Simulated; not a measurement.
# BeTe: stress in a strained cell

Aim: deform BeTe (equal xy, yz and zx engineering shear strains of +3 %) and compute stress, forces and field gradients with LAPW, PAW and all-electron datasets made for the crystal.

Computed with an electronic-structure code (DFT r²SCAN, scalar-relativistic, unless a step's input says otherwise).

1 further run of the same task is left out (it didn't finish).

### Step 1. The starting structure

It takes space group F-43m (No. 216, cubic). Conventional cell: a = 5.663 Å, b = 5.663 Å, c = 5.663 Å, α = 90.00°, β = 90.00°, γ = 90.00°. Be (site symmetry -43m) is surrounded by 4 Te at 2.45 Å. Te (site symmetry -43m) is surrounded by 4 Be at 2.45 Å.

Structure file:

```
CELL_PARAMETERS angstrom
0.00000 2.83146 2.83146
2.83146 0.00000 2.83146
2.83146 2.83146 0.00000
ATOMIC_POSITIONS crystal
Be 0.00000 0.00000 0.00000
Te 0.25000 0.25000 0.25000
```

Atoms are numbered in the order of the input: Be1, Te2.

### Step 2. After the deformation

Space group F-43m before, R3m after.

### Step 3. All-electron LAPW

The input, input.yaml:

```yaml
crystal:
  lattice:
    - [0.0849437636, 2.8739306694, 2.8739306694]
    - [2.8739306694, 0.0849437636, 2.8739306694]
    - [2.8739306694, 2.8739306694, 0.0849437636]
  atoms:
    - { symbol: Be, position: [0.0, 0.0, 0.0] }
    - { symbol: Te, position: [0.25, 0.25, 0.25] }
kpoints:
  mp_grid: { grid: [8, 8, 8] }
scf:
  occupations: { method: fermi_dirac, width: 0.02 }
hamiltonian:
  xc: r2scan
  pseudopotentials: { kind: all_electron, lapw: { basis_error: 0.001 } }
output:
  forces: true
  stress: true
  eigenvalues: true
```

Started as:

```sh
> dft run input.yaml --threads 1 --pin off --max-ram 2048MiB --backend cpu --events-out ev --progress --plain --runs-dir out
```

The program printed, cut to the lines that bear on the results:

```text
LAPW: plane waves up to 7.590 Å⁻¹, error target 1.0e-3 eV per atom; small_component_spin mean_spin; Be in spheres of 0.961 Å, 4 of its electrons in bands, Dirac shells []; Te in spheres of 1.467 Å, 24 of its electrons in bands, Dirac shells []
[...]
Pseudopotentials: kind: all_electron
Pseudopotential: Be, LAPW, valence charge 4, Koelling and Harmon's equation, gaussian nucleus
Pseudopotential: Te, LAPW, valence charge 24, Koelling and Harmon's equation, gaussian nucleus
Functional definition: r2SCAN
[...]
Crystal: 2 atoms, lattice volume = 45.370 Å³
Basis set: ecut = 219.4829851892915 eV, 333 PW (Γ), exchange–correlation at level 3
Bands: 18, of which v1, the nominal top of the filled ones, is band 14 counted from 1 (13 counted from 0)
Symmetry: 6 space group operations
Space group: R3m (ITA 160), of the structure as read, at distance tolerance 3.6e-5 Å
k-points: 65 of 512 (time reversal used)
[...]
SCF iter   1: F=—  HF=-185312.924261 eV  |F-HF|=—  |Δ(HF+E_count)|=         —  Δρ=2.39e-2  dr2=3.39e-1  dr2_τ=1.23e-3  ethr=1.21e-3  ⟨swp⟩=2.0  Hψ=8424  notcnv=0
[...]
the basis was enlarged: its passes take 851.4 KiB over the memory plan, 1 of 1 planned eigensolver slots
[...]
SCF iter   6: F=-185312.925347 eV  HF=-185312.925347 eV  |F-HF|=2.94e-7  |Δ(HF+E_count)|=   2.12e-5  Δρ=1.68e-5  dr2=6.12e-8  dr2_τ=2.71e-9  ethr=3.36e-8  ⟨swp⟩=3.0  Hψ=3510  notcnv=0
[...]
SCF converged after 6 iterations
Free energy (F): -185312.925347 eV
[...]
E sigma→0 (E₀):  -185312.925347 eV
Fermi energy:    9.825961 eV
[...]
--- Forces (eV/Å), atoms counted from 1 ---
  atom   1  Be     0.09032644     0.09032644     0.09032644
  atom   2  Te    -0.09034993    -0.09034993    -0.09034993
[...]
--- Stress (GPa, compression-positive) ---
        0.069109      -1.713568      -1.713568
       -1.713568       0.069109      -1.713568
       -1.713568      -1.713568       0.069109
  P = ⅓ Tr σ = 0.0691 GPa (0.691 kbar)
--- Band table (eV; the first three rows and the last of 65) ---
  k-point 0: bands = ["-154.1092", "-102.9972", "-102.9914", "-102.9914", "-94.3138", "-28.3691", "-28.3691", "-28.3685", "-28.3504", "-28.3504", "-4.0585", "8.4770", "8.6956", "8.6956", "12.1214", "12.8521", "12.8521", "13.2205"]
[...]
```

It took 20 s on 1 thread, shared host.

This run gives: pressure 0.07 GPa; gap on the k mesh 2.27 eV; largest force 0.156 eV/Å.

### Step 4. Frozen-core PAW

Edit input.yaml of step 3 so:

```diff
@@ -14,3 +14,3 @@
   xc: r2scan
-  pseudopotentials: { kind: all_electron, lapw: { basis_error: 0.001 } }
+  pseudopotentials: { kind: paw }
 output:
@@ -19 +19,2 @@
   eigenvalues: true
+  efg: { contact_densities: true }
```

Started as:

```sh
> dft run input.yaml --threads 1 --pin off --max-ram 2048MiB --backend cpu --events-out ev --progress --plain --runs-dir out
```

The program printed, cut to the lines that bear on the results:

```text
Te: output.efg is read without spin–orbit coupling, which moves field gradients at and beside such atoms by some per cent and up to a factor of two; PAW files take it under magnetization.noncollinear and magnetization.spin_orbit
[...]
Pseudopotentials: kind: paw
Pseudopotential: Be, paw, valence charge 2, recommended cutoff 500 eV (meta_gga)
Pseudopotential: Te, paw, valence charge 16, recommended cutoff 500 eV (meta_gga)
[... 1 set-up line as earlier in the session ...]
[...]
Crystal: 2 atoms, lattice volume = 45.370 Å³
Basis set: ecut = 500 eV, 1153 PW (Γ), exchange–correlation on 120×120×120 points (64 copies of the dense FFT grid, shifted against one another)
Bands: 13, of which v1, the nominal top of the filled ones, is band 9 counted from 1 (8 counted from 0)
[... 2 set-up lines as earlier in the session ...]
[...]
Fermi energy:    8.235610 eV
[...]
--- Forces (eV/Å), atoms counted from 1 ---
  atom   1  Be     0.08991822     0.08991822     0.08991822
  atom   2  Te    -0.08995652    -0.08995652    -0.08995652
[...]
--- Stress (GPa, compression-positive) ---
        0.043772      -1.710672      -1.710672
       -1.710672       0.043772      -1.710672
       -1.710672      -1.710672       0.043772
  P = ⅓ Tr σ = 0.0438 GPa (0.438 kbar)
--- PAW observables at the nuclei: V_zz in 10²¹ V/m², potentials from the cell's mean, atoms counted from 1 ---
  atom   1  Be V_zz =    +0.112492   η = 0.0000   by run symmetry: allowed
            electrostatic potential = -241.609674 V   contact ρ = 237.677271 e/Å³
  atom   2  Te V_zz =    +3.520592   η = 0.0000   by run symmetry: allowed
            electrostatic potential = -8646.217564 V   contact ρ = 1467784.749398 e/Å³
--- Band table (eV; the first three rows and the last of 65) ---
  k-point 0: bands = ["-29.9606", "-29.9606", "-29.9606", "-29.9421", "-29.9421", "-5.6513", "6.8861", "7.1046", "7.1046", "10.5308", "11.2616", "11.2616", "11.6285"]
[...]
```

Wall time 10 s (1 thread, shared host).

In short: pressure 0.04 GPa; gap on the k mesh 2.27 eV; largest force 0.156 eV/Å; Vzz Be1 0.11 (η = 0.00), Te2 3.52 (η = 0.00) (10²¹ V/m²).

### Step 5. All-electron PAW on datasets made for the crystal

Edit input.yaml of step 4 so:

```diff
@@ -14,3 +14,3 @@
   xc: r2scan
-  pseudopotentials: { kind: paw }
+  pseudopotentials: { kind: all_electron, datasets: crystal }
 output:
```

Started as:

```sh
> dft run input.yaml --threads 1 --pin off --max-ram 2048MiB --backend cpu --events-out ev --progress --plain --runs-dir out
```

The program printed, cut to the lines that bear on the results:

```text
[...]
Te: output.efg is read without spin–orbit coupling, which moves field gradients at and beside such atoms by some per cent and up to a factor of two; PAW files take it under magnetization.noncollinear and magnetization.spin_orbit
[...]
[... 1 set-up line as earlier in the session ...]
Pseudopotential: Be, paw, valence charge 2, recommended cutoff 240 eV (normal), Koelling and Harmon's equation, gaussian nucleus
Pseudopotential: Te, paw, valence charge 16, recommended cutoff 240 eV (normal), Koelling and Harmon's equation, gaussian nucleus
[... 1 set-up line as earlier in the session ...]
[...]
Crystal: 2 atoms, lattice volume = 45.370 Å³
Basis set: ecut = 240 eV, 381 PW (Γ), exchange–correlation on 90×90×90 points (27 copies of the dense FFT grid, shifted against one another)
Bands: 13, of which v1, the nominal top of the filled ones, is band 9 counted from 1 (8 counted from 0)
[... 1 set-up line as earlier in the session ...]
[...]
--- Forces (eV/Å), atoms counted from 1 ---
  atom   1  Be     0.09042760     0.09042760     0.09042760
  atom   2  Te    -0.09046666    -0.09046666    -0.09046666
[...]
--- Stress (GPa, compression-positive) ---
        0.064937      -1.713939      -1.713939
       -1.713939       0.064937      -1.713939
       -1.713939      -1.713939       0.064937
  P = ⅓ Tr σ = 0.0649 GPa (0.649 kbar)
--- PAW observables at the nuclei: V_zz in 10²¹ V/m², potentials from the cell's mean, atoms counted from 1 ---
  atom   1  Be V_zz =    +0.116897   η = 0.0000   by run symmetry: allowed
            electrostatic potential = -242.172585 V   contact ρ = 237.685708 e/Å³
  atom   2  Te V_zz =    +3.574897   η = 0.0000   by run symmetry: allowed
            electrostatic potential = -8646.455641 V   contact ρ = 1466042.403169 e/Å³
--- Band table (eV; the first three rows and the last of 65) ---
  k-point 0: bands = ["-28.3690", "-28.3690", "-28.3683", "-28.3504", "-28.3504", "-4.0585", "8.4768", "8.6954", "8.6954", "12.1218", "12.8525"]
[...]
```

Wall time 18 s (1 thread, shared host).

In short: pressure 0.06 GPa; gap on the k mesh 2.27 eV; largest force 0.157 eV/Å; Vzz Be1 0.12 (η = 0.00), Te2 3.57 (η = 0.00) (10²¹ V/m²).

### Step 6. Stress and forces compared

Stress (GPa, compression positive):

| method | xx | yy | zz | yz | xz | xy |
| --- | --- | --- | --- | --- | --- | --- |
| LAPW | 0.07 | 0.07 | 0.07 | -1.71 | -1.71 | -1.71 |
| PAW | 0.04 | 0.04 | 0.04 | -1.71 | -1.71 | -1.71 |
| crystal datasets | 0.06 | 0.06 | 0.06 | -1.71 | -1.71 | -1.71 |

Forces (eV/Å):

| atom | LAPW x | LAPW y | LAPW z | PAW x | PAW y | PAW z | crystal datasets x | crystal datasets y | crystal datasets z |
| --- | --- | --- | --- | --- | --- | --- | --- | --- | --- |
| Be1 | 0.090 | 0.090 | 0.090 | 0.090 | 0.090 | 0.090 | 0.090 | 0.090 | 0.090 |
| Te2 | -0.090 | -0.090 | -0.090 | -0.090 | -0.090 | -0.090 | -0.090 | -0.090 | -0.090 |

| method | pressure (GPa) | gap on the k mesh (eV) | largest force (eV/Å) | Vzz Be1 (10²¹ V/m²) | Vzz Te2 (10²¹ V/m²) | SCF cycles, all passes | time |
| --- | --- | --- | --- | --- | --- | --- | --- |
| LAPW | 0.07 | 2.27 | 0.156 | – | – | 6 | 20 s |
| PAW | 0.04 | 2.27 | 0.156 | 0.11 | 3.52 | 6 | 10 s |
| crystal datasets | 0.06 | 2.27 | 0.157 | 0.12 | 3.57 | 9 | 18 s |

### Step 7. Results

| quantity | value |
| --- | --- |
| pressure | LAPW 0.07, PAW 0.04, crystal datasets 0.06 GPa |
| largest shear or deviatoric stress (LAPW) | 1.71 GPa |

**Reading.** The largest part of the stress beyond the pressure is 1.71 GPa in size; the atoms are carried along and not relaxed. No run of the undeformed cell stands beside it, so the pressure holds what the given cell had before the change. PAW: stress within 0.03 GPa of LAPW, forces within 1 meV/Å. Crystal datasets: stress within 0.01 GPa of LAPW, forces within 1 meV/Å. Spin-orbit coupling is left out, though the cell holds Te; in elements this heavy it can shift bands and gaps by tenths of an eV.

These are semilocal Kohn-Sham gaps, which aren't the measured quantity. Such gaps usually fall short of the measured ones; spin-orbit coupling, left out here, narrows gaps with Te, so the two errors partly cancel.
